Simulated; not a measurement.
**C₂H₂BFO₂: a spread of methods and bases**

How do the results and run time of C₂H₂BFO₂ respond when the settings are drawn wide?

Computed with an electronic-structure code, Gaussian basis. Level: the settings change from run to run.

## (1) The molecule

The structure was relaxed beforehand with PBE0-D4 in a triple-zeta def2 set.

SMILES `OB(F)C1=CO1`, 8 atoms, charge 0, spin multiplicity 1.

Atoms are counted from 1 here; the program's logs count them from 0.

Bond lengths: O1–B2 1.354 Å, O1–H7 0.961 Å, B2–F3 1.333 Å, B2–C4 1.506 Å, C4–C5 1.296 Å, C4–O6 1.736 Å, C5–O6 1.306 Å, C5–H8 1.084 Å. Angles: B2–O1–H7 112.8°, O1–B2–F3 121.0°, O1–B2–C4 118.8°, F3–B2–C4 120.1°, B2–C4–C5 178.6°, B2–C4–O6 130.3°, C5–C4–O6 48.4°, C4–C5–O6 83.7°, C4–C5–H8 146.2°, O6–C5–H8 130.1°, C4–O6–C5 47.9°.

## (2) r2SCAN0/cc-pVDZ

This run has coordinates scaled by 0.92, density fitting with def2-universal-jkfit, relativity set to scalar, the search for lower states set to light.

File in.yaml:

```yaml
crystal:
  periodic: [false, false, false]
  atoms:
    - {symbol: O, position_ang: [1.750260, 0.014385, -0.556672]}
    - {symbol: B, position_ang: [0.796828, 0.371668, 0.161643]}
    - {symbol: F, position_ang: [0.951431, 1.202073, 1.050542]}
    - {symbol: C, position_ang: [-0.451624, -0.186531, -0.059249]}
    - {symbol: C, position_ang: [-1.536194, -0.652946, -0.227094]}
    - {symbol: O, position_ang: [-1.841387, 0.066026, 0.685905]}
    - {symbol: H, position_ang: [2.507744, 0.419968, -0.346970]}
    - {symbol: H, position_ang: [-2.092235, -1.287266, -0.759440]}
basis:
  gaussian: {orbitals: cc-pVDZ, fitting: {mean_field: def2-universal-jkfit}}
hamiltonian: {xc: {name: r2SCAN0}, pseudopotentials: {relativity: scalar}}
scf: {lower_state_search: light}
output: {forces: true}
```

Command:

```console
$ dft run in.yaml --threads 2 --pin off --events-out ev --progress --plain --max-ram 4352MiB
```

The program printed, shortened:

```text
Functional definition: r2SCAN0
  name "r2SCAN0"
  cite "Bursch, Neugebauer, Ehlert & Grimme, J. Chem. Phys. 156, 134105 (2022) doi:10.1063/5.0086040"
  cite "Furness, Kaplan, Ning, Perdew & Sun, J. Phys. Chem. Lett. 11, 8208 (2020) doi:10.1021/acs.jpclett.0c02405"
  cite "Furness, Kaplan, Ning, Perdew & Sun, J. Phys. Chem. Lett. 11, 9248 (2020) doi:10.1021/acs.jpclett.0c03077"
  parent r2scan
[...]
492 factors; integrals over basis functions are off by at most 1.7e-1 eV
[...]
mean field -9590.98032001 eV, -352.4620257604 hartree, gradient 6.9e-5 eV, S^2 0.000000; 0 other end points of the search recorded, 0 dependent functions left out
[...]
reference -9590.98032648 eV, -352.4620259983 hartree; 22, 22 occupied and 72, 72 virtual orbitals, 492 factors
Total energy: -9590.98032648 eV, -352.4620259983 hartree
Relativity: scalar
Atom 0 at     1.750260     0.014385    -0.556672 Å, force     1.262259    -4.256393    -5.233010 eV/Å
Atom 1 at     0.796828     0.371668     0.161643 Å, force    -1.607925    -0.864086    -0.450266 eV/Å
Atom 2 at     0.951431     1.202073     1.050542 Å, force     1.013023     5.182633     5.532326 eV/Å
Atom 3 at    -0.451624    -0.186531    -0.059249 Å, force     5.719676     1.717700     0.035471 eV/Å
Atom 4 at    -1.536194    -0.652946    -0.227094 Å, force    -5.256977    -6.184143    -5.246625 eV/Å
Atom 5 at    -1.841387     0.066026     0.685905 Å, force    -3.320015     4.940166     6.677977 eV/Å
Atom 6 at     2.507744     0.419968    -0.346970 Å, force     4.687301     2.266672     1.022549 eV/Å
Atom 7 at    -2.092235    -1.287266    -0.759440 Å, force    -2.497343    -2.802549    -2.338423 eV/Å
Dipole moment:     0.161753    -0.218991    -0.299934 e Å
```

Wall time 2.8 s (2 threads of Arm Neoverse V1, shared host).

Largest force 9.665 eV/Å, dipole 1.95 D.

## (3) BLYP/ANO-RCC-VTZP

This run has a grid of angular degree 47, finite nuclei, a point charge of 1.00 e beside it, D4 dispersion.

File in.yaml:

```yaml
crystal:
  periodic: [false, false, false]
  atoms:
    - {symbol: O, position_ang: [1.902456, 0.015636, -0.605078]}
    - {symbol: B, position_ang: [0.866117, 0.403987, 0.175699]}
    - {symbol: F, position_ang: [1.034164, 1.306601, 1.141893]}
    - {symbol: C, position_ang: [-0.490895, -0.202751, -0.064402]}
    - {symbol: C, position_ang: [-1.669776, -0.709724, -0.246841]}
    - {symbol: O, position_ang: [-2.001508, 0.071768, 0.745549]}
    - {symbol: H, position_ang: [2.725809, 0.456487, -0.377142]}
    - {symbol: H, position_ang: [-2.274168, -1.399202, -0.825478]}
basis:
  gaussian: {orbitals: ANO-RCC-VTZP, final_grid: {core_spheres: 20, valence_spheres: 16, degree: 47}, nuclear_model: gaussian, point_charges: [{charge: 1.00, position_ang: [5.642, 0.144, -0.730]}]}
hamiltonian: {xc: {name: BLYP}, dispersion: d4}
```

Same command.

The program printed:

```text
Functional definition: BLYP
  name "BLYP"
  cite "Becke, Phys. Rev. A 38, 3098 (1988) doi:10.1103/PhysRevA.38.3098"
  cite "Lee, Yang & Parr, Phys. Rev. B 37, 785 (1988) doi:10.1103/PhysRevB.37.785"
  parameter beta = 0.0042
  parameter a = 0.04918
  parameter b = 0.132
  parameter c = 0.2533
  parameter d = 0.349
  exchange = b88_x(beta = beta)
  correlation = lyp_c(a = a, b = b, c = c, d = d)
1437 factors; their error is unknown
mean field evaluation 1: about -9592.2047 eV, gradient 7.7e1 eV
mean field evaluation 2: about -9536.0654 eV, gradient 1.6e2 eV
mean field evaluation 4: about -9600.8357 eV, gradient 2.9e1 eV
mean field evaluation 8: about -9602.5030 eV, gradient 5.5e-1 eV
mean field evaluation 16: about -9602.4640 eV, gradient 1.2e-4 eV
mean field -9602.46397246 eV, -352.8840422042 hartree, gradient 4.4e-5 eV, S^2 0.000000; 0 other end points of the search recorded, 0 dependent functions left out
reference -9602.46438518 eV, -352.8840573711 hartree; 22, 22 occupied and 186, 186 virtual orbitals, 1437 factors
Total energy: -9602.77269582 eV, -352.8953875782 hartree
Relativity: scalar
```

Run time: 11 s. Hardware: 2 threads of Arm Neoverse V1, shared host; peak memory 0.33 GiB.

## (4) SVWN5/def2-mTZVP

Options: unrestricted orbitals.

in.yaml: that of step 3 with these lines changed.

```diff
@@ -12,3 +12,4 @@
 basis:
-  gaussian: {orbitals: ANO-RCC-VTZP, final_grid: {core_spheres: 20, valence_spheres: 16, degree: 47}, nuclear_model: gaussian, point_charges: [{charge: 1.00, position_ang: [5.642, 0.144, -0.730]}]}
-hamiltonian: {xc: {name: BLYP}, dispersion: d4}
+  gaussian: {orbitals: def2-mTZVP}
+magnetization: {spin_polarized: true, initial_magnetization: 0}
+hamiltonian: {xc: {name: SVWN5}}
```

Same command.

The program printed:

```text
Functional definition: SVWN5
  name "SVWN5"
  cite "Dirac, Proc. Camb. Phil. Soc. 26, 376 (1930) doi:10.1017/S0305004100016108"
  cite "Slater, Phys. Rev. 81, 385 (1951) doi:10.1103/PhysRev.81.385"
  cite "Vosko, Wilk & Nusair, Can. J. Phys. 58, 1200 (1980) doi:10.1139/p80-159"
  exchange = slater_x
  correlation = vwn5_c
1077 factors; their error is unknown
mean field evaluation 1: about -9515.0139 eV, gradient 5.1e1 eV
mean field evaluation 2: about -9494.0265 eV, gradient 9.0e1 eV
mean field evaluation 4: about -9523.5881 eV, gradient 1.5e1 eV
mean field evaluation 8: about -9524.4757 eV, gradient 2.5e-1 eV
mean field evaluation 16: about -9524.4539 eV, gradient 1.2e-3 eV
mean field -9524.45386696 eV, -350.0172237042 hartree, gradient 1.5e-5 eV, S^2 0.000000; 0 other end points of the search recorded, 0 dependent functions left out
reference -9524.45390268 eV, -350.0172250167 hartree; 22, 22 occupied and 108, 108 virtual orbitals, 1077 factors
Total energy: -9524.45390268 eV, -350.0172250167 hartree
```

Run time: 1.6 s. Hardware: 2 threads of Arm Neoverse V1, shared host.

⟨S²⟩ 0.000.

## (5) RPBE/def2-mTZVP

in.yaml: that of step 4 with these lines changed.

```diff
@@ -13,3 +13,3 @@
   gaussian: {orbitals: def2-mTZVP}
-magnetization: {spin_polarized: true, initial_magnetization: 0}
-hamiltonian: {xc: {name: SVWN5}}
+hamiltonian: {xc: {name: RPBE}}
+output: {forces: true}
```

The command is unchanged.

The program printed, shortened:

```text
Functional definition: RPBE
  name "RPBE"
  cite "Hammer, Hansen & Nørskov, Phys. Rev. B 59, 7413 (1999) doi:10.1103/PhysRevB.59.7413"
  cite "Perdew, Burke & Ernzerhof, Phys. Rev. Lett. 77, 3865 (1996) doi:10.1103/PhysRevLett.77.3865"
[...]
1077 factors; their error is unknown
[...]
mean field -9596.69065902 eV, -352.6718768485 hartree, gradient 4.5e-5 eV, S^2 0.000000; 0 other end points of the search recorded, 0 dependent functions left out
[...]
reference -9596.69069968 eV, -352.6718783428 hartree; 22, 22 occupied and 108, 108 virtual orbitals, 1077 factors
Total energy: -9596.69069968 eV, -352.6718783428 hartree
Atom 0 at     1.902456     0.015636    -0.605078 Å, force     0.167887    -0.650026    -0.790920 eV/Å
Atom 1 at     0.866117     0.403987     0.175699 Å, force    -0.588726    -0.316871    -0.165438 eV/Å
Atom 2 at     1.034164     1.306601     1.141893 Å, force     0.120312     0.801489     0.867506 eV/Å
Atom 3 at    -0.490895    -0.202751    -0.064402 Å, force     1.264502     0.152559    -0.245974 eV/Å
Atom 4 at    -1.669776    -0.709724    -0.246841 Å, force    -0.522197    -0.842190    -0.778634 eV/Å
Atom 5 at    -2.001508     0.071768     0.745549 Å, force    -0.867412     0.739405     1.122114 eV/Å
Atom 6 at     2.725809     0.456487    -0.377142 Å, force     0.612631     0.321805     0.162525 eV/Å
Atom 7 at    -2.274168    -1.399202    -0.825478 Å, force    -0.186997    -0.206171    -0.171178 eV/Å
Dipole moment:     0.149978    -0.244998    -0.325545 e Å
```

Run time: 2.2 s. Hardware: 2 threads of Arm Neoverse V1, shared host.

Largest force 1.599 eV/Å, dipole 2.09 D.

## (6) RPBE/def2-mTZVP

Options: charge -1, multiplicity 2, atoms shaken by 0.08 Å.

File in.yaml:

```yaml
crystal:
  periodic: [false, false, false]
  atoms:
    - {symbol: O, position_ang: [1.940608, 0.035719, -0.572218]}
    - {symbol: B, position_ang: [0.794575, 0.560634, 0.162091]}
    - {symbol: F, position_ang: [1.105936, 1.277803, 1.135501]}
    - {symbol: C, position_ang: [-0.463642, -0.243308, -0.076681]}
    - {symbol: C, position_ang: [-1.622385, -0.764593, -0.390383]}
    - {symbol: O, position_ang: [-2.038490, -0.020641, 0.830124]}
    - {symbol: H, position_ang: [2.752723, 0.349005, -0.349397]}
    - {symbol: H, position_ang: [-2.286572, -1.290877, -0.741436]}
basis:
  gaussian: {orbitals: def2-mTZVP}
total_charge: -1
magnetization: {spin_polarized: true, initial_magnetization: 1}
hamiltonian: {xc: {name: RPBE}}
```

The command is unchanged.

The program printed:

```text
Functional definition: RPBE
  name "RPBE"
  cite "Hammer, Hansen & Nørskov, Phys. Rev. B 59, 7413 (1999) doi:10.1103/PhysRevB.59.7413"
  cite "Perdew, Burke & Ernzerhof, Phys. Rev. Lett. 77, 3865 (1996) doi:10.1103/PhysRevLett.77.3865"
  parameter kappa = 0.804
  parameter beta = 0.06672455060314922
  exchange = rpbe_x(kappa = kappa, mu = beta*pi^2/3)
  correlation = pbe_c(beta = beta)
1077 factors; their error is unknown
mean field evaluation 1: about -9586.8036 eV, gradient 4.2e1 eV
mean field evaluation 2: about -9544.5003 eV, gradient 9.1e1 eV
mean field evaluation 4: about -9593.9116 eV, gradient 1.4e1 eV
mean field evaluation 8: about -9594.6498 eV, gradient 3.8e-1 eV
mean field evaluation 16: about -9594.6277 eV, gradient 2.9e-3 eV
mean field evaluation 32: about -9594.1956 eV, gradient 7.7e0 eV
mean field -9594.62771360 eV, -352.5960650024 hartree, gradient 1.6e-5 eV, S^2 0.756786; 5 other end points of the search recorded, 0 dependent functions left out
reference -9594.62775657 eV, -352.5960665816 hartree; 23, 22 occupied and 107, 108 virtual orbitals, 1077 factors
Total energy: -9594.62775657 eV, -352.5960665816 hartree
```

Run time: 6.5 s. Hardware: 2 threads of Arm Neoverse V1, shared host.

⟨S²⟩ 0.757.

## (7) B2PLYP/aug-cc-pVDZ

Options: density fitting with def2-universal-jkfit, the search for lower states set to off.

File in.yaml:

```yaml
crystal:
  periodic: [false, false, false]
  atoms:
    - {symbol: O, position_ang: [1.902456, 0.015636, -0.605078]}
    - {symbol: B, position_ang: [0.866117, 0.403987, 0.175699]}
    - {symbol: F, position_ang: [1.034164, 1.306601, 1.141893]}
    - {symbol: C, position_ang: [-0.490895, -0.202751, -0.064402]}
    - {symbol: C, position_ang: [-1.669776, -0.709724, -0.246841]}
    - {symbol: O, position_ang: [-2.001508, 0.071768, 0.745549]}
    - {symbol: H, position_ang: [2.725809, 0.456487, -0.377142]}
    - {symbol: H, position_ang: [-2.274168, -1.399202, -0.825478]}
basis:
  gaussian: {orbitals: aug-cc-pVDZ, fitting: {mean_field: def2-universal-jkfit}}
hamiltonian: {xc: {name: B2PLYP}}
scf: {lower_state_search: off}
```

The command is unchanged.

The program printed, shortened:

```text
Functional definition: B2PLYP
  name "B2PLYP"
  cite "Grimme, J. Chem. Phys. 124, 034108 (2006) doi:10.1063/1.2148954"
  cite "Becke, Phys. Rev. A 38, 3098 (1988) doi:10.1103/PhysRevA.38.3098"
  cite "Lee, Yang & Parr, Phys. Rev. B 37, 785 (1988) doi:10.1103/PhysRevB.37.785"
[...]
492 factors; integrals over basis functions are off by at most 1.9e-1 eV
[...]
mean field -9578.11503274 eV, -351.9892351735 hartree, gradient 1.3e-6 eV, S^2 0.000000; 0 other end points of the search recorded, 0 dependent functions left out
6 core orbitals not correlated: weight in the atoms' cores, before any rotation towards them, 1.000 or more for the frozen orbitals, at most 0.000 for the correlated occupied ones
reference -9578.11522480 eV, -351.9892422318 hartree; 16, 16 occupied and 134, 134 virtual orbitals, 492 factors
second order -31.74252607 eV of doubles, -0.00000000 eV of singles
Total energy: -9586.68570684 eV, -352.3042016375 hartree
Checks for a lower state left out: stability, starts, cluster_reference, orbital_swaps, neighbouring_geometries, increment
```

It took 2 s on 2 threads of Arm Neoverse V1, shared host.

## (8) HSE06/6-31++G**

Options: unrestricted orbitals, a grid of angular degree 47, finite nuclei, the search for lower states set to full.

in.yaml: that of step 7 with these lines changed.

```diff
@@ -12,4 +12,6 @@
 basis:
-  gaussian: {orbitals: aug-cc-pVDZ, fitting: {mean_field: def2-universal-jkfit}}
-hamiltonian: {xc: {name: B2PLYP}}
-scf: {lower_state_search: off}
+  gaussian: {orbitals: "6-31++G**", final_grid: {core_spheres: 20, valence_spheres: 16, degree: 47}, nuclear_model: gaussian}
+magnetization: {spin_polarized: true, initial_magnetization: 0}
+hamiltonian: {xc: {name: HSE06}}
+scf: {lower_state_search: full}
+output: {forces: true}
```

The command is unchanged.

The program printed, shortened:

```text
Functional definition: HSE06
  name "HSE06"
  cite "Heyd, Scuseria & Ernzerhof, J. Chem. Phys. 118, 8207 (2003) doi:10.1063/1.1564060"
  cite "Krukau, Vydrov, Izmaylov & Scuseria, J. Chem. Phys. 125, 224106 (2006) doi:10.1063/1.2404663"
  cite "Heyd & Scuseria, J. Chem. Phys. 120, 7274 (2004) doi:10.1063/1.1668634"
  cite "Ernzerhof & Perdew, J. Chem. Phys. 109, 3313 (1998) doi:10.1063/1.476928"
  cite "Perdew, Burke & Ernzerhof, Phys. Rev. Lett. 77, 3865 (1996) doi:10.1103/PhysRevLett.77.3865"
  parent pbe
[...]
  # The whole range is PBE's own exchange, as in plane waves. The composition of these papers is wPBEh.
[...]
1096 factors; integrals over basis functions are off by at most 9.4e-4 eV
126 factors; integrals over basis functions are off by at most 5.3e-7 eV
[...]
mean field -9582.93624113 eV, -352.1664113139 hartree, gradient 1.6e-5 eV, S^2 0.000000; 0 other end points of the search recorded, 0 dependent functions left out
[...]
reference -9582.93631960 eV, -352.1664141978 hartree; 22, 22 occupied and 104, 104 virtual orbitals, 1096 factors
Total energy: -9582.93631960 eV, -352.1664141978 hartree
Atom 0 at     1.902456     0.015636    -0.605078 Å, force     0.026037    -0.063171    -0.080024 eV/Å
Atom 1 at     0.866117     0.403987     0.175699 Å, force    -0.074067    -0.174138    -0.173749 eV/Å
Atom 2 at     1.034164     1.306601     1.141893 Å, force     0.055373     0.242040     0.255740 eV/Å
Atom 3 at    -0.490895    -0.202751    -0.064402 Å, force     0.446292     0.147214     0.020224 eV/Å
Atom 4 at    -1.669776    -0.709724    -0.246841 Å, force    -0.327742    -0.347166    -0.284211 eV/Å
Atom 5 at    -2.001508     0.071768     0.745549 Å, force    -0.164565     0.200261     0.280532 eV/Å
Atom 6 at     2.725809     0.456487    -0.377142 Å, force     0.081464     0.034568     0.012306 eV/Å
Atom 7 at    -2.274168    -1.399202    -0.825478 Å, force    -0.042791    -0.039608    -0.030817 eV/Å
Dipole moment:     0.196711    -0.271493    -0.370840 e Å
```

Run time: 9 s. Hardware: 2 threads of Arm Neoverse V1, shared host; peak memory 0.4 GiB.

Largest force 0.556 eV/Å, dipole 2.40 D, ⟨S²⟩ 0.000.

## (9) B3LYP5/6-31G*

Set apart from the defaults: atoms shaken by 0.08 Å.

File in.yaml:

```yaml
crystal:
  periodic: [false, false, false]
  atoms:
    - {symbol: O, position_ang: [1.851538, -0.076075, -0.641286]}
    - {symbol: B, position_ang: [0.861526, 0.329675, 0.219358]}
    - {symbol: F, position_ang: [0.970626, 1.243748, 1.211040]}
    - {symbol: C, position_ang: [-0.324491, -0.053082, -0.151754]}
    - {symbol: C, position_ang: [-1.674627, -0.774870, -0.327570]}
    - {symbol: O, position_ang: [-1.921676, 0.019349, 0.869196]}
    - {symbol: H, position_ang: [2.944924, 0.379561, -0.234187]}
    - {symbol: H, position_ang: [-2.177571, -1.529464, -0.687881]}
basis:
  gaussian: {orbitals: "6-31G*"}
hamiltonian: {xc: {name: B3LYP5}}
output: {forces: true}
```

Launched as before.

The program printed, shortened:

```text
Functional definition: B3LYP5
  name "B3LYP5"
  cite "Stephens, Devlin, Chabalowski & Frisch, J. Phys. Chem. 98, 11623 (1994) doi:10.1021/j100096a001"
  cite "Becke, Phys. Rev. A 38, 3098 (1988) doi:10.1103/PhysRevA.38.3098"
  cite "Lee, Yang & Parr, Phys. Rev. B 37, 785 (1988) doi:10.1103/PhysRevB.37.785"
  cite "Vosko, Wilk & Nusair, Can. J. Phys. 58, 1200 (1980) doi:10.1139/p80-159"
[...]
869 factors; integrals over basis functions are off by at most 9.4e-4 eV
[...]
mean field -9584.33674778 eV, -352.2178789842 hartree, gradient 3.3e-5 eV, S^2 0.000000; 0 other end points of the search recorded, 0 dependent functions left out
[...]
reference -9584.33691503 eV, -352.2178851304 hartree; 22, 22 occupied and 72, 72 virtual orbitals, 869 factors
Total energy: -9584.33691503 eV, -352.2178851304 hartree
Atom 0 at     1.851538    -0.076075    -0.641286 Å, force     5.724544     1.979684     2.065230 eV/Å
Atom 1 at     0.861526     0.329675     0.219358 Å, force     8.449539     3.785526     2.310541 eV/Å
Atom 2 at     0.970626     1.243748     1.211040 Å, force     0.840592    -0.297318     0.165553 eV/Å
Atom 3 at    -0.324491    -0.053082    -0.151754 Å, force   -17.361226    -7.378980    -3.843618 eV/Å
Atom 4 at    -1.674627    -0.774870    -0.327570 Å, force     9.416139    10.650306     8.235660 eV/Å
Atom 5 at    -1.921676     0.019349     0.869196 Å, force     0.776199    -2.834857    -4.750042 eV/Å
Atom 6 at     2.944924     0.379561    -0.234187 Å, force    -4.911423    -1.921419    -1.771458 eV/Å
Atom 7 at    -2.177571    -1.529464    -0.687881 Å, force    -2.934363    -3.982942    -2.411866 eV/Å
Dipole moment:     0.127015    -0.391813    -0.340582 e Å
```

Wall time 2 s (2 threads of Arm Neoverse V1, shared host).

Largest force 19.252 eV/Å, dipole 2.57 D.

## (10) wB97M-V/def2-mTZVP

Set apart from the defaults: multiplicity 3, atoms shaken by 0.08 Å, density fitting with def2-universal-jkfit.

File in.yaml:

```yaml
crystal:
  periodic: [false, false, false]
  atoms:
    - {symbol: O, position_ang: [2.052294, 0.126787, -0.702043]}
    - {symbol: B, position_ang: [0.853773, 0.485481, 0.220432]}
    - {symbol: F, position_ang: [0.972433, 1.332400, 1.162601]}
    - {symbol: C, position_ang: [-0.520298, -0.144189, 0.011174]}
    - {symbol: C, position_ang: [-1.623768, -0.654119, -0.174250]}
    - {symbol: O, position_ang: [-1.906358, 0.041079, 0.643135]}
    - {symbol: H, position_ang: [2.872030, 0.439674, -0.216783]}
    - {symbol: H, position_ang: [-2.258981, -1.364709, -0.766045]}
basis:
  gaussian: {orbitals: def2-mTZVP, fitting: {mean_field: def2-universal-jkfit}}
magnetization: {spin_polarized: true, initial_magnetization: 2}
hamiltonian: {xc: {name: wB97M-V}}
```

Same command.

The program printed, shortened:

```text
Functional definition: wB97M-V
  name "wB97M-V"
  cite "Mardirossian & Head-Gordon, J. Chem. Phys. 144, 214110 (2016) doi:10.1063/1.4952647"
  cite "Becke, J. Chem. Phys. 107, 8554 (1997) doi:10.1063/1.475007"
  cite "Vydrov & Van Voorhis, J. Chem. Phys. 133, 244103 (2010) doi:10.1063/1.3521275"
  # Of w^i u^j: cxij and so on, Table III.
[...]
  gx(w, u) = 1 - cx + cx01*u + cx10*w
  gss(w, u) = css00 + css04*u^4 + css10*w + css20*w^2 + css43*w^4*u^3
  gos(w, u) = cos00 + cos10*w + (cos20 + cos21*u)*w^2 + (cos60 + cos61*u)*w^6
[...]
      + integral(e_c_pw_mod_opposite_spin*gos(b97_w_opposite, b97_u_opposite)) + vv10(b, c)
492 factors; integrals over basis functions are off by at most 1.6e0 eV
492 factors; integrals over basis functions are off by at most 3.4e-5 eV
[...]
mean field -9588.33337266 eV, -352.3647522396 hartree, gradient 1.0e-5 eV, S^2 2.003601; 2 other end points of the search recorded, 0 dependent functions left out
reference -9588.33341879 eV, -352.3647539346 hartree; 23, 21 occupied and 107, 109 virtual orbitals, 492 factors
Total energy: -9588.33341879 eV, -352.3647539346 hartree
```

Wall time 26 s (2 threads of Arm Neoverse V1, shared host); peak memory 0.49 GiB.

⟨S²⟩ 2.004.

## (11) The runs in one table

```
             level  charge  multiplicity               geometry  functions  energy (eV)   time
   r2SCAN0/cc-pVDZ       0             1                 scaled         94    -9590.980  2.8 s
 BLYP/ANO-RCC-VTZP       0             1  relaxed, point charge        208    -9602.773   11 s
  SVWN5/def2-mTZVP       0             1                relaxed        130    -9524.454  1.6 s
   RPBE/def2-mTZVP       0             1                relaxed        130    -9596.691  2.2 s
   RPBE/def2-mTZVP      -1             2                 shaken        130    -9594.628  6.5 s
B2PLYP/aug-cc-pVDZ       0             1                relaxed        156    -9586.686    2 s
   HSE06/6-31++G**       0             1                relaxed        126    -9582.936    9 s
     B3LYP5/6-31G*       0             1                 shaken         94    -9584.337    2 s
wB97M-V/def2-mTZVP       0             3                 shaken        130    -9588.333   26 s
```

## (12) Results

```
                                         quantity                     value
                                             runs                         9
                                         quickest   SVWN5/def2-mTZVP, 1.6 s
                                          slowest  wB97M-V/def2-mTZVP, 26 s
spread of total energies, same state and geometry                   72.2 eV
                  dipole, same state and geometry            2.09 to 2.40 D
```

In words: wB97M-V/def2-mTZVP took 15 times as long as SVWN5/def2-mTZVP. The jobs differ in tasks and options as well as level. The totals spread over 72 eV; they can't be compared across methods or bases. At the PBE0-D4/def2-TZVP geometry and in the same state, runs without warnings or point charges leave forces up to 1.60 eV/Å (RPBE/def2-mTZVP), against 19.3 eV/Å where the atoms were moved.
